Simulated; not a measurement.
# SnPt3 (100): surface energy and levels, part 4 of 4

This session takes SnPt3 and sets out to find the bulk's equilibrium cell, then compute energy, relaxation and work function or band edges of the (100) face.

DFT PBE, scalar-relativistic, plane waves, PAW. Earlier steps stand in the parts before.

### 9 All atoms of the slab relaxed

input.yaml

```yaml
crystal:
  lattice:
    - [4.0605959499, 0.0, 0.0]
    - [0.0, 4.0605959499, 0.0]
    - [0.0, 0.0, 25.1514898747]
  atoms:
    - { symbol: Pt, position: [0.0, 0.5, 0.2981930708] }
    - { symbol: Pt, position: [0.5, 0.0, 0.2981930708] }
    - { symbol: Sn, position: [0.0, 0.0, 0.3789158425] }
    - { symbol: Pt, position: [0.5, 0.5, 0.3789158425] }
    - { symbol: Pt, position: [0.0, 0.5, 0.4596386142] }
    - { symbol: Pt, position: [0.5, 0.0, 0.4596386142] }
    - { symbol: Sn, position: [0.0, 0.0, 0.5403613858] }
    - { symbol: Pt, position: [0.5, 0.5, 0.5403613858] }
    - { symbol: Pt, position: [0.0, 0.5, 0.6210841575] }
    - { symbol: Pt, position: [0.5, 0.0, 0.6210841575] }
    - { symbol: Sn, position: [0.0, 0.0, 0.7018069292] }
    - { symbol: Pt, position: [0.5, 0.5, 0.7018069292] }
basis:
  ecutwfc: 420
kpoints:
  mp_grid: { grid: [9, 9, 1] }
hamiltonian:
  xc: pbe
scf:
  occupations: { method: gaussian, width: 0.1 }
output:
  forces: true
  eigenvalues: true
  write_density: true
  write_potential: true
  elf: true
  volumetric_format: npy
relax:
  adjacent_minimum: "off"
  f_tol: 0.02
  max_steps: 60
efield:
  axis: 3
  dipole_correction: true
  ramp_width: 0.04
```

Launch:

```
$ dft run input.yaml --threads 4 --pin off --max-ram 10240MiB --backend cpu --events-out ev --progress --plain --runs-dir out
```

The program printed:

```text
Warning: RAYON_NUM_THREADS=4 ignored (pool sized by the plan → 4); use --threads N
Engine: dft, x86_64-unknown-linux-gnu
Pseudopotentials: kind: paw
Pseudopotential: Pt, paw, valence charge 18, recommended cutoff 420 eV (normal), Pt.paw
Pseudopotential: Sn, paw, valence charge 14, recommended cutoff 420 eV (normal), Sn.paw
Functional definition: PBE
  parameter kappa = 0.804
  parameter beta = 0.06672455060314922
  exchange = pbe_x(kappa = kappa, mu = beta*pi^2/3)
  correlation = pbe_c(beta = beta)
Crystal: 12 atoms, lattice volume = 414.709 Å³
Basis set: ecut = 420 eV, 8133 PW (Γ), exchange–correlation on 60×60×360 points (8 copies of the dense FFT grid, shifted against one another)
Bands: 123, of which v1, the nominal top of the filled ones, is band 102 counted from 1 (101 counted from 0)
Symmetry: 8 space group operations
Space group: P4mm (ITA 99), of the structure as read, at distance tolerance 7.5e-5 Å
k-points: 15 of 81
Non-local potential: Pt, projectors of the file, l = 0: 3, l = 1: 2, l = 2: 2, l = 3: 1
Non-local potential: Sn, projectors of the file, l = 0: 2, l = 1: 2, l = 2: 2, l = 3: 2
PAW form: soft (Blöchl's): semilocal exchange-correlation on the pseudo side does not see the compensation charge
PAW one-centre angular grid: Pt, 590 points (default); XC on 64 Gauss nodes
PAW one-centre angular grid: Sn, 590 points (default); XC on 64 Gauss nodes
Initial density: superposition of atomic densities (neutral atoms: chi_scale 0, normalization atom), corrected by the library's trained network
Initial wavefunctions: pseudopotential atomic-orbital guess
Functional: x = pbe(κ = 0.804, μ = 0.2195149727645171), c = pbe(β = 0.06672455060314922)
SCF iter   1: F=—  HF=-130780.951068 eV  |F-HF|=—  |Δ(HF+E_count)|=         —  Δρ=1.05e-2  dr2=1.33e1  ethr=1.77e-3  p=0.022 e·Å  D=9.56e-3 V/Å  ΔV_dip=-0.24 eV  dr2_dipole=1.02e1  V_vac-E_F(+/−)=4.65/4.90 eV  ⟨swp⟩=7.7  Hψ=7951  notcnv=0  defer=64
efield: sawtooth ramp at fractional position 0.9800 (placed from the atoms, in the widest stretch of the axis that holds none; the zero of the levels goes with the place), width 0.0400; the density the first Hamiltonian is built on has a dipole p = 0.022 e·Å; the dipole correction subtracts the counter field D = 9.56e-3 V/Å, which shifts the + side's vacuum level by -0.24 eV against the − side's; the planar-averaged density in the ramp window peaks in size at 1.7e-5 e/Å³
preconditioner: auto → LDOS  [metal: Δε(μ)=0.041 eV  Ē_g=11.554 eV  σ=0.100 eV  W_gap=0.23  n_scr=114 (ndim 8)  ℏωp=20.9 eV  f_vac=0.464  D(μ)=7.19/eV (n_scr^D=42)  β→1.0]
SCF iter   2: F=—  HF=-130780.768709 eV  |F-HF|=—  |Δ(HF+E_count)|=   1.82e-1  Δρ=5.86e-3  dr2=1.94e0  ethr=1.77e-3  p=0.110 e·Å  D=4.78e-2 V/Å  ΔV_dip=-1.20 eV  dr2_dipole=1.54e0  V_vac-E_F(+/−)=4.53/5.73 eV  ⟨swp⟩=1.7  Hψ=2153  notcnv=0  defer=156
SCF iter   3: F=—  HF=-130780.735059 eV  |F-HF|=—  |Δ(HF+E_count)|=   3.36e-2  Δρ=1.10e-3  dr2=3.75e-2  ethr=9.50e-4  p=0.083 e·Å  D=3.62e-2 V/Å  ΔV_dip=-0.91 eV  dr2_dipole=2.00e-2  V_vac-E_F(+/−)=4.60/5.51 eV  ⟨swp⟩=2.0  Hψ=1694  notcnv=0  defer=188
SCF iter   4: F=—  HF=-130780.736575 eV  |F-HF|=—  |Δ(HF+E_count)|=   1.52e-3  Δρ=3.37e-4  dr2=4.34e-3  ethr=1.84e-5  p=0.086 e·Å  D=3.74e-2 V/Å  ΔV_dip=-0.94 eV  dr2_dipole=5.23e-5  V_vac-E_F(+/−)=4.61/5.55 eV  ⟨swp⟩=2.0  Hψ=2434  notcnv=0  defer=170
SCF iter   5: F=—  HF=-130780.737106 eV  |F-HF|=—  |Δ(HF+E_count)|=   5.31e-4  Δρ=2.18e-4  dr2=1.07e-3  ethr=2.13e-6  p=0.086 e·Å  D=3.73e-2 V/Å  ΔV_dip=-0.94 eV  dr2_dipole=7.85e-5  V_vac-E_F(+/−)=4.62/5.56 eV  ⟨swp⟩=2.1  Hψ=2370  notcnv=0  defer=149
SCF iter   6: F=—  HF=-130780.737135 eV  |F-HF|=—  |Δ(HF+E_count)|=   2.92e-5  Δρ=1.02e-4  dr2=2.66e-4  ethr=5.23e-7  p=0.085 e·Å  D=3.71e-2 V/Å  ΔV_dip=-0.93 eV  dr2_dipole=3.24e-5  V_vac-E_F(+/−)=4.63/5.57 eV  ⟨swp⟩=2.0  Hψ=2158  notcnv=0  defer=149
SCF iter   7: F=—  HF=-130780.737130 eV  |F-HF|=—  |Δ(HF+E_count)|=   5.39e-6  Δρ=4.57e-5  dr2=1.19e-4  ethr=1.30e-7  p=0.084 e·Å  D=3.67e-2 V/Å  ΔV_dip=-0.92 eV  dr2_dipole=6.60e-5  V_vac-E_F(+/−)=4.64/5.57 eV  ⟨swp⟩=2.0  Hψ=2317  notcnv=0  defer=149
SCF iter   8: F=-130780.737127 eV  HF=-130780.737129 eV  |F-HF|=2.26e-6  |Δ(HF+E_count)|=   5.26e-7  Δρ=1.88e-5  dr2=6.15e-6  ethr=4.90e-9  p=0.084 e·Å  D=3.67e-2 V/Å  ΔV_dip=-0.92 eV  dr2_dipole=2.00e-7  V_vac-E_F(+/−)=4.64/5.57 eV  ⟨swp⟩=24.6  Hψ=20292  notcnv=0
SCF 1 converged in 8 iterations: F = -130780.737127 eV  dr2 = 6.15e-6
relax step   1: F+E_penalty+E_count = -130780.73712690 eV  Δ(F+E_penalty+E_count) = +0.000e0 eV  max|allowed force component| = 1.002e0 eV/Å  Δτ_max = 0.0000 Å  (8 SCF iters, dr2 threshold 1.00e-5 eV, accepted)
[... 13 lines left out ...]
relax step   2: F+E_penalty+E_count = -130780.73751871 eV  Δ(F+E_penalty+E_count) = -3.918e-4 eV  max|allowed force component| = 1.522e0 eV/Å  Δτ_max = 0.1987 Å  (7 SCF iters, dr2 threshold 6.28e-5 eV, accepted)
[... 10 lines left out ...]
relax step   3: F+E_penalty+E_count = -130780.93056009 eV  Δ(F+E_penalty+E_count) = -1.930e-1 eV  max|allowed force component| = 1.288e-1 eV/Å  Δτ_max = 0.0770 Å  (6 SCF iters, dr2 threshold 1.00e-4 eV, accepted)
[... 10 lines left out ...]
relax step   4: F+E_penalty+E_count = -130780.93341570 eV  Δ(F+E_penalty+E_count) = -2.856e-3 eV  max|allowed force component| = 1.659e-2 eV/Å  Δτ_max = 0.0287 Å  (7 SCF iters, dr2 threshold 1.04e-6 eV, accepted)
[... 8 lines left out ...]
relax step   5: F+E_penalty+E_count = -130780.93341646 eV  Δ(F+E_penalty+E_count) = -7.562e-7 eV  max|allowed force component| = 1.647e-2 eV/Å  Δτ_max = 0.0000 Å  (4 SCF iters, accepted)
WARN: The output density's exchange-correlation potential varies sharply where the density is thin. Do not read a vacuum level from v_tot or v_xc, or from such a field of the output density. On a cell that repeats whose density bears no net charge and no dipole along the vacuum's axis use v_es (v_loc + v_h of the components); under efield.dipole_correction with no amplitude use v_es + v_field, which holds any external_charges[].barrier, or the levels of the report's work_function block, which leave it out; under a non-zero efield.amplitude the vacuum is tilted and has no level; on a cell that repeats and bears such a dipole with no correction it is tilted too, and efield.dipole_correction with no amplitude gives each side of its ramp a level where efield: is served; in a cell that repeats whose density bears a net charge (total_charge, or a fill off its count) it is curved and has none; of a slab under crystal.periodic whose density bears no net charge use v_es, which has a level on each side, short of where the two are joined; of another it falls or rises all the way out and has none; of a slab beside external_charges read slab_vacuum_level instead, which it has where they leave it neutral. The grid or the basis barely resolves most such structure, and the values can differ between equally converged runs; as a rule a tighter scf.convergence.dr2_threshold does not remove it. Where the density itself ripples (under the LDA too) a higher basis.ecutwfc lessens it. The files hold the spikes' plane waves up to the density's cutoff. Files: v_tot_of_output_density and the like, and their columns of v_z.tsv (output.write_potential); v_xc_of_output_density and the like, and their columns of v_comp_z.tsv (output.write_potential_components). Measured: with its Gaussian average of σ = 0.25 Å subtracted twice, the exchange-correlation potential is over 0.1 eV at 74 of the grid points where the equally averaged density (valence and model cores) is under 1e-3 e/Å³, and 0.312 eV at the most among them, at an averaged density of 1.9e-8 e/Å³. The input density's (outcome.potential() and, of a run that writes arrays, v_tot and v_xc) is over 0.1 eV, so measured, at 12 points of its own thin density, 0.116 eV at the most. See output.write_potential in the manual, Limitations
SCF converged after 4 iterations
Free energy (F): -130780.933416 eV
Harris-Foulkes:  -130780.933416 eV  (|F-HF|=2.78e-8)
Internal energy: -130780.888528 eV  (E = F + TS)
E sigma→0 (E₀):  -130780.910972 eV
Entropy (-TS):   -0.044888 eV (-3.741 meV/atom)
Fermi energy:    7.269900 eV
Dipole field:    D = 0.037791 V/Å  (p = 0.086611 e·Å, saw-weighted, corrected)
Work function:   Φ+ = 4.5101 eV   Φ− = 5.4606 eV
Levels:          The Fermi level and band energies are counted from a zero that moves with the ramp; work functions are not
--- Per-component energies (eV) ---
  E_band       = -4103.015996
  E_kinetic    = 6305.553861
  E_local      = -279226.849364  (includes V_loc(G=0)·N_el)
  E_nonlocal   = 1709.888041
  E_hartree    = 136899.861663
  E_xc         = -3498.622543
  E_vxc        = -3007.647343  (∫ρ·V_xc dr)
  E_paw        = -97509.462948  (= ΣΔE_a)
  E_vpaw       = -3684.179149  (= ΣTr[D̂ρ^β])
  E_aug_tail   = 0.001874  (compensation charges beyond the density's cutoff)
  E_efield     = 0.001637  (sawtooth field / dipole correction)
  E_vefield    = 0.465528  (∫n·V_field dr)
  E_ewald      = 104538.739252
  E_smearing   = -0.044888  (= −TS)
  E_closure    = -0.000000  (closes the sum)
  Σ components = -130780.933416   (vs F -130780.933416, Δ=0.00e0)
--- Forces (eV/Å), atoms counted from 1 ---
  atom   1  Pt    -0.00000000     0.00000000     0.00949866
  atom   2  Pt     0.00000000     0.00000000     0.00949866
  atom   3  Sn     0.00000000    -0.00000000     0.01647125
  atom   4  Pt     0.00000000     0.00000000     0.01217474
  atom   5  Pt     0.00000000     0.00000000    -0.00205622
  atom   6  Pt    -0.00000000     0.00000000    -0.00205622
  atom   7  Sn    -0.00000000    -0.00000000    -0.00853057
  atom   8  Pt    -0.00000000    -0.00000000    -0.01553411
  atom   9  Pt    -0.00000000     0.00000000    -0.00308201
  atom  10  Pt     0.00000000     0.00000000    -0.00308201
  atom  11  Sn     0.00000000     0.00000000     0.00245566
  atom  12  Pt    -0.00000000    -0.00000000    -0.01573419
  max |Σ_I F_I| component: 2.36e-5 eV/Å
--- Band table (eV; the first three rows and the last of 15) ---
  k-point 0: bands = ["-90.9829", "-90.9688", "-90.9511", "-90.9274", "-90.9127", "-90.9107", "-90.6073", "-90.2688", "-90.2555", "-45.3134", "-45.3134", "-45.2925", "-45.2646", "-45.2646", "-45.2563", "-45.2092", "-45.2009", "-45.2009", "-45.1711", "-45.1641", "-45.1469", "-45.1469", "-45.1351", "-45.1351", "-45.0996", "-45.0681", "-45.0681", "-44.9003", "-44.9003", "-44.7500", "-44.6405", "-44.6405", "-44.4695", "-44.4695", "-44.4255", "-44.3997", "-14.5196", "-14.5118", "-14.5052", "-14.5052", "-14.5052", "-14.3358", "-14.3259", "-14.3070", "-14.3070", "-14.2932", "-14.2904", "-14.2538", "-14.2538", "-14.2193", "-14.2124", "-3.8601", "-3.0858", "-2.0475", "0.0785", "0.7014", "1.1863", "1.7108", "2.0661", "2.0921", "2.1221", "2.1221", "2.1498", "2.2577", "2.3016", "2.3016", "2.5169", "2.7669", "2.8950", "2.9651", "2.9651", "3.5709", "4.1905", "4.1905", "4.2772", "4.4119", "4.4119", "4.4522", "4.8073", "4.9386", "4.9479", "4.9548", "4.9548", "5.2050", "5.5401", "5.5401", "5.6903", "5.7058", "6.1132", "6.1340", "6.2396", "6.2642", "6.2642", "6.2707", "6.5563", "6.8348", "6.9204", "6.9204", "7.0578", "7.4285", "7.4735", "7.4735", "7.4817", "7.7214", "8.0521", "8.9741", "8.9741", "9.4163", "10.1496", "10.4450", "10.4450", "10.4663", "11.4472", "12.4980", "13.0281", "13.1933", "13.1933", "13.2394", "13.3712", "13.4760", "13.9589", "14.5598", "14.5598"]
[... 3 lines left out ...]
--- Relaxed structure (5 steps of the walk, 5 accepted, 0 SCFs on fresh bases) ---
  F+E_penalty+E_count = -130780.93341646 eV   max|allowed force component| = 1.647e-2 eV/Å
  atoms:
    - { symbol: Pt, position: [4.7948183385578064e-18, 0.5, 0.3021773516154348] }
    - { symbol: Pt, position: [0.5, 2.470298756827525e-36, 0.3021773516154348] }
    - { symbol: Sn, position: [-3.610006017021701e-18, 2.470298756827525e-36, 0.37591608803556925] }
    - { symbol: Pt, position: [0.5, 0.5, 0.38018497501636594] }
    - { symbol: Pt, position: [-1.0927692008087585e-18, 0.5, 0.458730571589195] }
    - { symbol: Pt, position: [0.5, -3.458418259558535e-36, 0.458730571589195] }
    - { symbol: Sn, position: [-1.8511067430419062e-18, 2.470298756827525e-36, 0.5388231984146064] }
    - { symbol: Pt, position: [0.5, 0.5, 0.5398683143562627] }
    - { symbol: Pt, position: [-1.3640509318911016e-18, 0.5, 0.6199506918344699] }
    - { symbol: Pt, position: [0.5, 2.470298756827525e-36, 0.6199506918344699] }
    - { symbol: Sn, position: [6.05896003038238e-18, 2.470298756827525e-36, 0.706841655545399] }
    - { symbol: Pt, position: [0.5, 0.5, 0.6966485385535983] }
```

Run time: 2.2 min. Hardware: 4 threads of Intel Xeon Platinum 8488C (Sapphire Rapids), shared host; peak memory 1.6 GiB.

Relaxation path:

```csv
step,E - E(step 1) (eV/cell),largest force component (eV/Å)
1,0.0000,1.0022
2,-0.0004,1.5221
3,-0.1934,0.1288
4,-0.1963,0.0166
5,-0.1963,0.0165
```

Step 1 is the start.

From the log: work function 4.51 eV (top face), 5.46 eV (bottom face); dipole along +c 0.087 e·Å per cell.

Plane-averaged electrostatic potential energy of an electron across the slab, counted from the Fermi level:

(z (Å), V (eV)): (1.68, 5.46), (2.24, 5.46), (2.52, 5.46), (3.07, 5.46), (3.35, 5.46), (3.91, 5.46), (4.47, 5.45), (4.75, 5.44), (5.31, 5.36), (5.87, 5.00), (6.15, 4.44), (6.71, 0.10), (6.99, -6.87), (7.55, -18.20), (8.10, -11.12), (8.38, -5.05), (8.94, -7.37), (9.22, -9.81), (9.78, -11.27), (10.34, -4.29), (10.62, -2.81), (11.18, -14.68), (11.46, -18.58), (12.02, -11.92), (12.58, -2.72), (12.86, -5.81), (13.41, -10.98), (13.97, -10.06), (14.25, -6.42), (14.81, -4.69), (15.09, -11.37), (15.65, -18.74), (16.21, -8.30), (16.49, -2.87), (17.05, -8.66), (17.33, -11.75), (17.89, -8.84), (18.44, -2.71), (18.72, 0.51), (19.28, 3.59), (19.56, 4.07), (20.12, 4.40), (20.68, 4.49), (20.96, 4.50), (21.52, 4.51), (22.08, 4.51), (22.36, 4.51), (22.92, 4.51), (23.20, 4.51), (23.75, 4.51)

Density in a lattice plane of the grid's cell (edges 4.06 and 25.15 Å, at 0.000 of the third edge), which holds Pt and Sn.

Ten even steps from ' ' (0.00 e/Å³) to '@' (14.06 e/Å³):
```
            
            
            
            
            
@@..      ..
      ..    
    ..==..  
%%..      ..
            
    ::##::  
::          
..          
    ::%%::  
            
            
            
            
            
            
```
Columns run along the first of these edges and rows up along the second, over one cell in 6 and 20 even steps from the bottom left corner. Atoms in the plane (fractional): Pt at (0.50, 0.30), Sn at (1.00, 0.38), Pt at (0.50, 0.46), Sn at (1.00, 0.54), Pt at (0.50, 0.62), Sn at (0.00, 0.71).

ELF in the same plane.

Ten even steps from ' ' (0.00) to '@' (0.67):
```
            
            
            
::..      ..
++**==..==**
  ----..----
::--++##++--
::--##@@##--
  ----::----
----==++==--
..--%%@@%%--
..----::----
::--======--
..--%%@@%%--
  ..------..
            
            
            
            
            
```
Columns run along the first of these edges and rows up along the second, over one cell in 6 and 20 even steps from the bottom left corner. Atoms in the plane (fractional): Pt at (0.50, 0.30), Sn at (1.00, 0.38), Pt at (0.50, 0.46), Sn at (1.00, 0.54), Pt at (0.50, 0.62), Sn at (0.00, 0.71).

Both are smooth fields of the valence electrons: close to the nuclei they are not physical.

The highest ELF values outside the cores: 0.55 beside Sn, off the lines to its neighbours, 1.6 Å from Sn.

### 10 What the (100) slab gives

γ = (E_slab − N E_bulk) / (2A); here N = 12 and A = 16.49 Å².

|  | as cut | relaxed |
| --- | --- | --- |
| surface energy, mean of both faces | 1.69 J/m² | 1.60 J/m² |
| work function | 4.65 eV (top face), 5.56 eV (bottom face) | 4.51 eV (top face), 5.46 eV (bottom face) |
| dipole along +c (e·Å/cell) | 0.083 | 0.087 |

Spacings of the planes, from the bottom up:

```
plane  atoms  spacing to the next, as cut (Å)  relaxed (Å)  change (%)  rumpling (Å)
    1    Pt2                            2.030        1.908        -6.0         0.000
    2   SnPt                            2.030        2.029        -0.1         0.107
    3    Pt2                            2.030        2.028        -0.1         0.000
    4   SnPt                            2.030        2.027        -0.1         0.026
    5    Pt2                            2.030        2.057        +1.3         0.000
    6   SnPt                                                                   0.256
```

### 11 Summary of results

This closing draws on all 4 parts. Changes of volume or cell count from the first structure of part 1.

| quantity | value |
| --- | --- |
| bulk: relaxed cell | a = 4.061 Å, b = 4.061 Å, c = 4.061 Å, α = 90.00°, β = 90.00°, γ = 90.00° |
| bulk: space group (0.01 Å) | Pm-3m (No. 221) |
| bulk: volume | 16.74 Å³/atom |
| bulk: formation energy (elements from runs with the same settings, not shown) | -0.37 eV/atom |
| surface energy, (100), cut with SnPt on top | 1.60 J/m² |
| work function, (100), cut with SnPt on top | 4.51 eV (top face), 5.46 eV (bottom face) |

The bulk's relaxed volume is 4.6 % larger than at the start. PBE usually gives cells somewhat too large. On (100) the top spacing expands by 1.3 %, and relaxation gains 0.098 J/m² a face. Another spacing, gap 1 from the bottom, changes more, by -6.0 %. The top plane rumples by 0.26 Å. The runs treat Pt without spin-orbit coupling.
